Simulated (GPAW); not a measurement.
# VOs (P-6m2) in GPAW: a series of runs

The runs below take VOs through single point, relaxation of cell and atoms, with PBEsol, PBE.

All numbers are computed with GPAW 26.7.0; they aren't measurements. Logs are shortened: lines on timing, memory, paths and dates and some standing lists are left out, and cuts for length are marked. The log counts tension as positive stress, the text compression.

### 1 Starting point

Symmetry: P-6m2, No. 187, hexagonal system. Conventional cell: a = 2.763 Å, b = 2.763 Å, c = 4.258 Å, α = 90.00°, β = 90.00°, γ = 120.00°. Around Os (site symmetry -6m2) lie 6 V at 2.66 Å and 6 Os at 2.76 Å. V (site symmetry -6m2) is surrounded by 6 Os at 2.66 Å and 6 V at 2.76 Å.

The cell comes from a database or a generator and needn't be the stable form of this composition.

### 2 Single point, PBEsol, collinear spin, random start

Contents of run.py:

```python
from ase.dft.bandgap import bandgap
from ase.io import read, write
from ase.units import GPa
from gpaw import GPAW, PW, setup_paths

setup_paths.insert(0, '.')

atoms = read('VOs.xyz')
atoms.set_initial_magnetic_moments([0.1, 2.31])

calc = GPAW(mode=PW(600),
            xc='PBEsol',
            kpts={'size': (8, 8, 5), 'gamma': True},
            occupations={'name': 'fermi-dirac', 'width': 0.05},
            nbands=26,
            convergence={'density': 1e-05, 'energy': 1e-05},
            maxiter=150,
            txt='gpaw.txt')
atoms.calc = calc
energy = atoms.get_potential_energy()
forces = atoms.get_forces()
stress = atoms.get_stress()
calc.write('gs.gpw')
write('result.traj', atoms)
print(f'Energy: {energy:.6f} eV')
print('Forces (eV/A):')
print(forces.round(4))
print('Stress (GPa):', (stress / GPa).round(3))
print('Moments:', calc.get_magnetic_moments().round(3))
print('Fermi level:', round(calc.get_fermi_level(), 4), 'eV')
print(f'Gap: {bandgap(calc)[0]:.4f} eV, direct: {bandgap(calc, direct=True)[0]:.4f} eV')
```

Contents of VOs.xyz:

```xyz
2
Lattice="2.7634120060 0.0000000000 0.0000000000 -1.3817060030 2.3931849983 0.0000000000 0.0000000000 0.0000000000 4.2580210000" Properties=species:S:1:pos:R:3 pbc="T T T"
Os     0.0000000000      0.0000000000      2.1290105000
V      1.3817060031      0.7977283327      0.0000000000
```

Potentials or basis: PAW data sets generated in the run's folder for this functional, pw.

Started as:

```bash
$ gpaw-setup -f PBEsol Os V
$ OMP_NUM_THREADS=1 python run.py
```

gpaw.txt:

```text
__  _  _
 | _ |_)|_||  |
 |__||  | ||/\| - 26.7.0

Input parameters:
  mode=PW(ecut=600.0),
  convergence={'density': 1e-05, 'energy': 1e-05},
  kpts=MonkhorstPack(size=(8, 8, 5), gamma=True),
  maxiter=150,
  nbands=26,
  occupations=Occupations(name='fermi-dirac', width=0.05),
  xc=XC(name='PBEsol')

Diagonalizing LCAO Hamiltonian
Converting LCAO to pw mode

       Os

           V

Atoms  # Å, Bohr magnetons
|   | symbol |        x |        y |        z |    initial magnetic moments |
|---|--------|----------|----------|----------|-----------------------------|
| 0 |     Os | 0.000000 | 0.000000 | 2.129011 | ( 0.0000,  0.0000,  0.1000) |
| 1 |      V | 1.381706 | 0.797728 | 0.000000 | ( 0.0000,  0.0000,  2.3100) |

Unit cell  # Å
| periodic |         x |        y |        z |  lengths |     angles |
|----------|-----------|----------|----------|----------|------------|
|      yes |  2.763412 | 0.000000 | 0.000000 | 2.763412 |  90.000000 |
|      yes | -1.381706 | 2.393185 | 0.000000 | 2.763412 |  90.000000 |
|      yes |  0.000000 | 0.000000 | 4.258021 | 4.258021 | 120.000000 |

Number of symmetries: 12
Symmetry operations  # r_c * U_cc + t_c -> r_c
|    | kind |            matrix            |
|----|------|------------------------------|
|  0 |  σ   |  1, 1, 0,  0,-1, 0,  0, 0, 1 |
|  1 |  C2  |  1, 1, 0,  0,-1, 0,  0, 0,-1 |
|  2 |  E   |  1, 0, 0,  0, 1, 0,  0, 0, 1 |
|  3 |  σ   |  1, 0, 0,  0, 1, 0,  0, 0,-1 |
|  4 |  C3  |  0, 1, 0, -1,-1, 0,  0, 0, 1 |
|  5 |  S3  |  0, 1, 0, -1,-1, 0,  0, 0,-1 |
|  6 |  σ   |  0,-1, 0, -1, 0, 0,  0, 0, 1 |
|  7 |  C2  |  0,-1, 0, -1, 0, 0,  0, 0,-1 |
|  8 |  σ   | -1, 0, 0,  1, 1, 0,  0, 0, 1 |
|  9 |  C2  | -1, 0, 0,  1, 1, 0,  0, 0,-1 |
| 10 |  C3  | -1,-1, 0,  1, 0, 0,  0, 0, 1 |
| 11 |  S3  | -1,-1, 0,  1, 0, 0,  0, 0,-1 |

BZ-sampling:
  Number of BZ points: 320
  Number of IBZ points: 30

  Monkhorst-Pack size: [8, 8, 5]
  Monkhorst-Pack shift: [0.0625, 0.0625, 0.0]

K-points  # in reciprocal-cell coordinates
|     |                                coordinates |     weight |
|-----|--------------------------------------------|------------|
|   0 | (  0.00000000,   0.00000000,   0.00000000) | 0.00312500 |
|   1 | (  0.00000000,   0.00000000,   0.20000000) | 0.00625000 |
|   2 | (  0.00000000,   0.00000000,   0.40000000) | 0.00625000 |
|   3 | (  0.12500000,   0.00000000,   0.00000000) | 0.01875000 |
|   4 | (  0.12500000,   0.00000000,   0.20000000) | 0.03750000 |
|   5 | (  0.12500000,   0.00000000,   0.40000000) | 0.03750000 |
|   6 | (  0.25000000,  -0.12500000,   0.00000000) | 0.01875000 |
|   7 | (  0.25000000,  -0.12500000,   0.20000000) | 0.03750000 |
|   8 | (  0.25000000,  -0.12500000,   0.40000000) | 0.03750000 |
|   9 | (  0.25000000,   0.00000000,   0.00000000) | 0.01875000 |
| ... |                                            |            |
|  29 | (  0.50000000,   0.50000000,   0.40000000) | 0.01875000 |

Plane wave coefficients: 965
Cutoff: 600.0 eV

Spin-components: 2 (collinear spins)
Bands:           26
Projectors:      12
Spin-degeneracy: 1
Datatype:        complex128

Parallelization:
  kpt:    1
  domain: 1
  band:   1

Density:
  Valence electrons: 27.0
  Components: 2
  Grid points: [16 16 25]
  Charge: 0.0  # |e|

Potential:
  Grid points: [16 16 25]

species:
  Os:
    name:    Osmium
    Z:       76.0
    valence: 14
    core:    62
    charge:  0.0  # [|e|]
    compensation charges:
      type: gauss
      rc: 0.39  # [Å]
      lmax: 2
    cutoffs:
      filter: 2.36  # [Å]
      core: 2.55  # [Å]
    projectors
    | kind |    occ | energy [eV] | rcut [Å] |
    |------|--------|-------------|----------|
    |   6s |  2.000 |      -6.166 |    1.349 |
    |   5p |  6.000 |     -50.900 |    1.397 |
    |   6p |  0.000 |      -1.241 |    1.397 |
    |   5d |  6.000 |      -6.304 |    1.244 |
    |    s |        |      21.045 |    1.349 |
    |    d |        |      20.907 |    1.244 |

    Using partial waves for Os as LCAO basis

  V:
    name:    Vanadium
    Z:       23.0
    valence: 13
    core:    10
    charge:  0.0  # [|e|]
    compensation charges:
      type: gauss
      rc: 0.37  # [Å]
      lmax: 2
    cutoffs:
      filter: 2.14  # [Å]
      core: 0.96  # [Å]
    projectors
    | kind |    occ | energy [eV] | rcut [Å] |
    |------|--------|-------------|----------|
    |   3s |  2.000 |     -70.022 |    1.254 |
    |   4s |  2.000 |      -4.715 |    1.254 |
    |   3p |  6.000 |     -43.949 |    1.281 |
    |   4p |  0.000 |      -1.426 |    1.281 |
    |   3d |  3.000 |      -5.183 |    1.169 |
    |    d |        |      22.028 |    1.169 |

    Using partial waves for V as LCAO basis

Reference energy: -494582.464815  # eV

eigensolver:
  PPCG
  Converge bands: occupied
  niter=2

density mixing:
  MSR1-Mixer
  Pratt-step length: 0.05
  Maximum mixing coefficient: 0.75
  Old densities: 10
  SVD Regularization: 0.005
  Good broyden scale: 1.0
  Trust region scale: 1.0
  Backstep threshold: 4.0
  History deletion threshold: 6.0
  Fourier metric: weight=20.0, sigma=0.015

occupation numbers:
  Fermi-Dirac:
    width: 0.0500  # eV

poisson solver:
  ecut: 4800.0  # eV

xc functional:
  name: PBEsol with 2 nearest neighbor stencil

convergence criteria:
- Maximum integral of absolute [dens]ity change: 1e-05 electrons / valence electron
- Maximum [total energy] change in last 3 cyles: 1e-05 eV / valence electron
- Maximum integral of absolute [eigenst]ate change: 4e-08 eV^2 / valence electron
maximum number of iterations: 150

SCF iterations
|iter     | |      energy | eigst |  dens |  magmom |
|---------|-|-------------|-------|-------|---------|
|iter:   1| |  -21.519698 | +0.31 |       |  +2.4137|
|iter:   2| |  -21.391020 | -2.33 | -1.03 |  +2.3663|
|iter:   3| |  -22.718411 | -1.45 | -1.07 |  +1.8190|
|iter:   4| |  -21.749259 | -1.76 | -0.88 |  +1.8627|
|iter:   5| |  -21.215004 | -2.47 | -1.07 |  +1.5795|
|iter:   6| |  -21.246149 | -2.61 | -1.46 |  +1.1428|
|iter:   7| |  -21.221632 | -3.42 | -1.61 |  +0.8999|
|iter:   8| |  -21.227118 | -4.01 | -2.08 |  +0.7049|
|iter:   9| |  -21.230237 | -3.87 | -2.30 |  +0.5922|
|iter:  10| |  -21.230154 | -4.93 | -2.66 |  +0.6077|
|iter:  11| |  -21.230102c| -6.07 | -3.13 |  +0.6009|
|iter:  12| |  -21.230106c| -6.54 | -3.29 |  +0.6032|
|iter:  13| |  -21.230118c| -7.45c| -3.91 |  +0.6064|
|iter:  14| |  -21.230119c| -8.03c| -4.31 |  +0.6073|
|iter:  15| |  -21.230119c| -8.61c| -5.04c|  +0.6073|

Converged in 15 steps
Energy contributions relative to reference atoms: (reference = -494582.464815)

Energy contributions:
  Kinetic:          -5.333364
  Coulomb:           2.985445
  Zero:             -0.048895
  External:          0.000000
  Xc:              -18.822072
  Entropy:          -0.022467
  Spinorbit:         0.000000
  ----------------------------
  Free energy:     -21.241352
  Extrapolated:    -21.230119

dipole moment: (-2.641436, -9.884792, -10.345834)  # |e|*Ang

Total magnetic moment: (0.000000, 0.000000, 0.607274)

Local magnetic moments
|        x |        y |         z |
|----------|----------|-----------|
| 0.000000 | 0.000000 | -0.013626 |  # Os   0
| 0.000000 | 0.000000 |  0.511113 |  # V    1

Fermi level: 12.030
Eigenvalues  # (at kpt = [0.000, 0.000, 0.000])
| band index |      eig [eV] | occ [0-1] |      eig [eV] | occ [0-1] |
|------------|---------------|-----------|---------------|-----------|
|          0 |       -52.021 |     1.000 |       -51.520 |     1.000 |
|        ... |               |           |               |           |
|          5 |       -25.726 |     1.000 |       -25.196 |     1.000 |
|          6 |       -25.726 |     1.000 |       -25.196 |     1.000 |
|          7 |         3.144 |     1.000 |         3.252 |     1.000 |
|          8 |         6.645 |     1.000 |         6.811 |     1.000 |
|          9 |        10.053 |     1.000 |        10.071 |     1.000 |
|         10 |        10.053 |     1.000 |        10.071 |     1.000 |
[... 8 lines left out ...]
|         19 |        21.760 |     0.000 |        22.071 |     0.000 |
|         20 |        26.831 |     0.000 |        26.902 |     0.000 |
|        ... |               |           |               |           |
|         25 |        35.039 |     0.000 |        35.152 |     0.000 |

No gap
No difference between direct/indirect transitions

Forces  # eV/Ang
|        x |        y |       z |
|----------|----------|---------|
|  0.00000 |  0.00000 | 0.00000 |  # Os   0
| -0.00000 | -0.00000 | 0.00000 |  # V    1

Stress tensor  # eV/Ang^3
|        x |        y |        z |
|----------|----------|----------|
| 0.056243 | 0.000000 | 0.000000 |
| 0.000000 | 0.056243 | 0.000000 |
| 0.000000 | 0.000000 | 0.070923 |

# Writing to gs.gpw (mode='')
```

Wall time 37 s (1 thread of Arm Neoverse V2, shared host); peak memory 0.17 GiB.

Results:

```
Free energy            : -21.2414 eV
Pressure               : -9.8 GPa
Band gap on the k mesh : none (metal or under the smearing width)
Net moment             : 0.61 μB per cell
Site moments           : Os -0.01; V +0.51 μB
```

Levels at points of the mesh, in eV from the Fermi level:
Spin up:
| k point | band 12 | band 13 | band 14 | band 15 | band 16 | band 17 |
| --- | --- | --- | --- | --- | --- | --- |
| (0.00, 0.00, 0.00) | -0.42 | -0.10 | -0.10 | 0.11 | 0.11 | 1.05 |
| (0.50, 0.50, 0.00) | -1.69 | -0.45 | 0.06 | 2.46 | 2.96 | 3.23 |
Spin down:
```
           k point  band 11  band 12  band 13  band 14  band 15  band 16
(0.00, 0.00, 0.00)    -1.96    -0.05     0.01     0.01     0.63     0.63
(0.50, 0.50, 0.00)    -1.57    -1.45    -0.18     0.42     2.72     3.25
```

Spin-orbit coupling is left out, which matters for the levels of Os.

### 3 Relaxation of cell and atoms, PBE, collinear spin, ferromagnetic start

Contents of run.py:

```python
from ase import Atoms
from ase.filters import FrechetCellFilter
from ase.io import write
from ase.optimize import BFGS
from gpaw import GPAW, PW

atoms = Atoms(['Os', 'V'],
              cell=[[2.763412006, 0.0, 0.0],
                    [-1.381706003, 2.3931849983, 0.0],
                    [0.0, 0.0, 4.258021]],
              scaled_positions=[[0.0, 0.0, 0.5],
                                [0.6666666667, 0.3333333333, 0.0]],
              pbc=True)
atoms.set_initial_magnetic_moments([1.0, 2.0])

calc = GPAW(mode=PW(600),
            xc='PBE',
            kpts={'size': (8, 8, 5), 'gamma': True},
            occupations={'name': 'fermi-dirac', 'width': 0.05},
            nbands=26,
            convergence={'density': 1e-05, 'forces': 0.0001},
            maxiter=150,
            txt='gpaw.txt')
atoms.calc = calc
opt = BFGS(FrechetCellFilter(atoms), trajectory='relax.traj', logfile='-')
done = opt.run(fmax=0.02, steps=60)
calc.write('gs.gpw')
write('result.traj', atoms)
print('Converged:', done)
print('Cell:', atoms.cell.cellpar().round(4))
print('Volume:', round(atoms.get_volume(), 4))
print(atoms.get_scaled_positions().round(5))
```

Potentials or basis: GPAW PAW data sets (gpaw-data 1.2.1), pw.

Started as:

```bash
$ OMP_NUM_THREADS=1 python run.py
```

Wall time 2.6 min (1 thread of Arm Neoverse V1, shared host); peak memory 0.26 GiB.

The run converged. Its results:

```
Free energy                            : -19.6985 eV
Relaxed volume                         : 14.03 Å³/atom
Relaxed cell                           : a = 2.769 Å, b = 2.769 Å, c = 4.224 Å, α = 90.00°, β = 90.00°, γ = 120.00°
Space group after relaxing (to 0.05 Å) : P-6m2 (No. 187)
Energy gained by relaxing              : 1.0 meV/atom
Ionic steps                            : 5
Pressure after relaxing                : 0.1 GPa
Band gap on the k mesh                 : none (metal or under the smearing width)
Net moment                             : 0.63 μB per cell
Site moments                           : Os -0.03; V +0.55 μB
```

The path:
| step | energy change (eV) | largest force (eV/Å) | pressure (GPa) | volume (Å³) |
| --- | --- | --- | --- | --- |
| 1 | 0.0000 | 0.0000 | -1.02 | 28.16 |
| 2 | -0.0007 | 0.0000 | -0.50 | 28.11 |
| 3 | -0.0017 | 0.0000 | 0.51 | 28.00 |
| 4 | -0.0019 | 0.0000 | 0.47 | 28.01 |
| 5 | -0.0021 | 0.0000 | 0.10 | 28.05 |

Final structure:
```xyz
2
Lattice="2.7690 0.0000 0.0000 -1.3845 2.3980 0.0000 0.0000 0.0000 4.2245" Properties=species:S:1:pos:R:3 pbc="T T T"
Os    0.0000    0.0000    2.1122
V     1.3845    0.7993    0.0000
```

Levels at points of the mesh, in eV from the Fermi level:
Spin up:
```tsv
k point	band 11	band 12	band 13	band 14	band 15	band 16	band 17	band 18
(0.00, 0.00, 0.00)	-1.99	-0.38	-0.18	-0.18	0.06	0.06	1.18	2.47
(0.50, 0.50, 0.00)	-1.77	-1.74	-0.42	0.07	2.38	2.91	3.25	4.24
```
Spin down:
```
           k point  band 9  band 10  band 11  band 12  band 13  band 14  band 15  band 16  band 17  band 18
(0.00, 0.00, 0.00)   -5.23    -1.97    -1.97    -0.08    -0.08     0.05     0.63     0.63     1.30     2.75
(0.50, 0.50, 0.00)   -4.40    -3.80    -1.65    -1.46    -0.14     0.49     2.66     3.22     3.53     4.61
```

Caveat: each step starts from the last one's moments, so a moment once lost doesn't come back; the real-space grid changes only in steps as the cell moves.

### 4 Single point, PBEsol

Contents of run.py:

```python
from ase import Atoms
from ase.dft.bandgap import bandgap
from ase.io import write
from ase.units import GPa
from gpaw import GPAW, PW, setup_paths

setup_paths.insert(0, '.')

atoms = Atoms(['Os', 'V'],
              cell=[[2.763412006, 0.0, 0.0],
                    [-1.381706003, 2.3931849983, 0.0],
                    [0.0, 0.0, 4.258021]],
              scaled_positions=[[0.0, 0.0, 0.5],
                                [0.6666666667, 0.3333333333, 0.0]],
              pbc=True)

calc = GPAW(mode=PW(600),
            xc='PBEsol',
            kpts={'size': (8, 8, 5), 'gamma': True},
            occupations={'name': 'fermi-dirac', 'width': 0.05},
            nbands=26,
            convergence={'density': 1e-05, 'energy': 1e-05},
            maxiter=150,
            txt='gpaw.txt')
atoms.calc = calc
energy = atoms.get_potential_energy()
forces = atoms.get_forces()
stress = atoms.get_stress()
calc.write('gs.gpw')
write('result.traj', atoms)
print(f'Energy: {energy:.6f} eV')
print('Forces (eV/A):')
print(forces.round(4))
print('Stress (GPa):', (stress / GPa).round(3))
print('Fermi level:', round(calc.get_fermi_level(), 4), 'eV')
print(f'Gap: {bandgap(calc)[0]:.4f} eV, direct: {bandgap(calc, direct=True)[0]:.4f} eV')
```

Potentials or basis: PAW data sets generated in the run's folder for this functional, pw.

Started as:

```bash
$ gpaw-setup -f PBEsol Os V
$ OMP_NUM_THREADS=1 python run.py
```

Run time: 22 s. Hardware: 1 thread of Arm Neoverse V1, shared host; peak memory 0.15 GiB.

Results (log left out):

* Free energy: -21.2311 eV
* Pressure: -10.2 GPa
* Band gap on the k mesh: none (metal or under the smearing width)

Stress tensor (GPa, compression positive):
```
 -9.50   0.00   0.00
  0.00  -9.50   0.00
  0.00   0.00 -11.65
```

Levels at points of the mesh, in eV from the Fermi level:
| k point | band 10 | band 11 | band 12 | band 13 | band 14 | band 15 | band 16 | band 17 |
| --- | --- | --- | --- | --- | --- | --- | --- | --- |
| (0.00, 0.00, 0.00) | -1.97 | -1.97 | -0.24 | -0.04 | -0.04 | 0.38 | 0.38 | 1.12 |
| (0.50, 0.50, 0.00) | -3.85 | -1.63 | -1.57 | -0.31 | 0.24 | 2.64 | 3.07 | 3.36 |

(Continued in part 2 of 2.)
